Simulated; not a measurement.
**ZnWO4: a trial structure relaxed**

Where does ZnWO4 go from the start given, structure listed in a database for this formula (I4_1/a, No. 88)?

Computed with an electronic-structure code (DFT PBE, scalar-relativistic, plane waves, PAW, unless a step's input says otherwise).

## (1) The starting structure

The structure is tetragonal, space group I4_1/a (No. 88). The conventional cell has a = 5.025 Å, b = 5.025 Å, c = 10.879 Å, α = 90.00°, β = 90.00°, γ = 90.00°. Zn (site symmetry -4) has 8 O at 2.24 to 2.35 Å in its first shell of neighbours. Around W (site symmetry -4) lie 4 O at 1.84 Å. O (site symmetry 1) has 1 W at 1.84 Å and 2 Zn at 2.24 to 2.35 Å in its first shell of neighbours.

Structure file:

```cif
data_structure
_symmetry_space_group_name_H-M 'P 1'
_symmetry_Int_Tables_number 1
_cell_length_a 6.4971
_cell_length_b 6.4971
_cell_length_c 6.4971
_cell_angle_alpha 134.499
_cell_angle_beta 134.499
_cell_angle_gamma 66.309
_cell_volume 137.35
loop_
_atom_site_label
_atom_site_type_symbol
_atom_site_fract_x
_atom_site_fract_y
_atom_site_fract_z
_atom_site_occupancy
Zn1 Zn 0.25000 0.75000 0.50000 1
Zn2 Zn 0.50000 0.50000 0.00000 1
W1 W 0.75000 0.25000 0.50000 1
W2 W 0.00000 0.00000 0.00000 1
O1 O 0.84764 0.41012 0.93627 1
O2 O 0.47385 0.91137 0.06373 1
O3 O 0.90236 0.83988 0.56373 1
O4 O 0.27615 0.33863 0.43627 1
O5 O 0.08863 0.15236 0.56248 1
O6 O 0.58988 0.52615 0.43752 1
O7 O 0.66137 0.09764 0.93752 1
O8 O 0.16012 0.72385 0.06248 1
```

## (2) Probe: one point at the start

The input, input.yaml:

```yaml
crystal:
  lattice:
    - [-2.512538, 2.512538, 5.439347]
    - [2.512538, -2.512538, 5.439347]
    - [2.512538, 2.512538, -5.439347]
  atoms:
    - { symbol: Zn, position: [0.25, 0.75, 0.5] }
    - { symbol: Zn, position: [0.5, 0.5, 0.0] }
    - { symbol: W, position: [0.75, 0.25, 0.5] }
    - { symbol: W, position: [0.0, 0.0, 0.0] }
    - { symbol: O, position: [0.847639, 0.410118, 0.936269] }
    - { symbol: O, position: [0.473849, 0.91137, 0.063731] }
    - { symbol: O, position: [0.902361, 0.839882, 0.563731] }
    - { symbol: O, position: [0.276151, 0.33863, 0.436269] }
    - { symbol: O, position: [0.08863, 0.152361, 0.562479] }
    - { symbol: O, position: [0.589882, 0.526151, 0.437521] }
    - { symbol: O, position: [0.66137, 0.097639, 0.937521] }
    - { symbol: O, position: [0.160118, 0.723849, 0.062479] }
basis:
  ecutwfc: 420
kpoints:
  mp_grid: { grid: [6, 6, 6] }
hamiltonian:
  xc: pbe
scf:
  occupations: { method: gaussian, width: 0.1 }
  lower_state_search: "off"
output:
  forces: true
  stress: true
  eigenvalues: true
```

Launch:

```bash
$ dft run input.yaml --threads 1 --pin off --max-ram 2560MiB --backend cpu --events-out ev --progress --plain --runs-dir out
```

The program printed (excerpt; [...] marks lines left out):

```text
Warning: RAYON_NUM_THREADS=1 ignored (pool sized by the plan → 1); use --threads N
[...]
Pseudopotentials: kind: paw
Pseudopotential: Zn, paw, valence charge 12, recommended cutoff 420 eV (normal), Zn.paw
Pseudopotential: W, paw, valence charge 14, recommended cutoff 420 eV (normal), W.paw
Pseudopotential: O, paw, valence charge 6, recommended cutoff 420 eV (normal), O.paw
Functional definition: PBE
[...]
Crystal: 12 atoms, lattice volume = 137.351 Å³
Basis set: ecut = 420 eV, 2647 PW (Γ), exchange–correlation on 90×90×90 points (8 copies of the dense FFT grid, shifted against one another)
Bands: 62, of which v1, the nominal top of the filled ones, is band 50 counted from 1 (49 counted from 0)
Symmetry: 8 space group operations
[...]
E sigma→0 (E₀):  -31948.808584 eV
Fermi energy:    9.400608 eV
[...]
--- Forces (eV/Å), atoms counted from 1 ---
  atom   1  Zn    -0.00000000     0.00000000     0.00000000
  atom   2  Zn     0.00000000     0.00000000     0.00000000
  atom   3  W      0.00000000     0.00000000     0.00000000
  atom   4  W      0.00000000     0.00000000     0.00000000
  atom   5  O     -0.59659972    -0.45864316     0.62583649
  atom   6  O      0.59659972     0.45864316     0.62583649
  atom   7  O      0.59659972     0.45864316    -0.62583649
  atom   8  O     -0.59659972    -0.45864316    -0.62583649
[...]
--- Stress (GPa, compression-positive) ---
       -6.886173       0.000000      -0.000000
       -0.000000      -6.886173       0.000000
        0.000000       0.000000      -5.024291
  P = ⅓ Tr σ = -6.2655 GPa (-62.655 kbar)
--- Band table (eV; the first three rows and the last of 36) ---
[...]
```

Run time: 19 s. Hardware: 1 thread of Arm Neoverse V1, shared host; peak memory 0.55 GiB.

From the probe: pressure -6.3 GPa, largest force 0.98 eV/Å, gap on this mesh 2.03 eV. With stress or forces this large, a rough relaxation on a coarse mesh goes ahead of the careful one.

(Continued in part 2 of 3.)
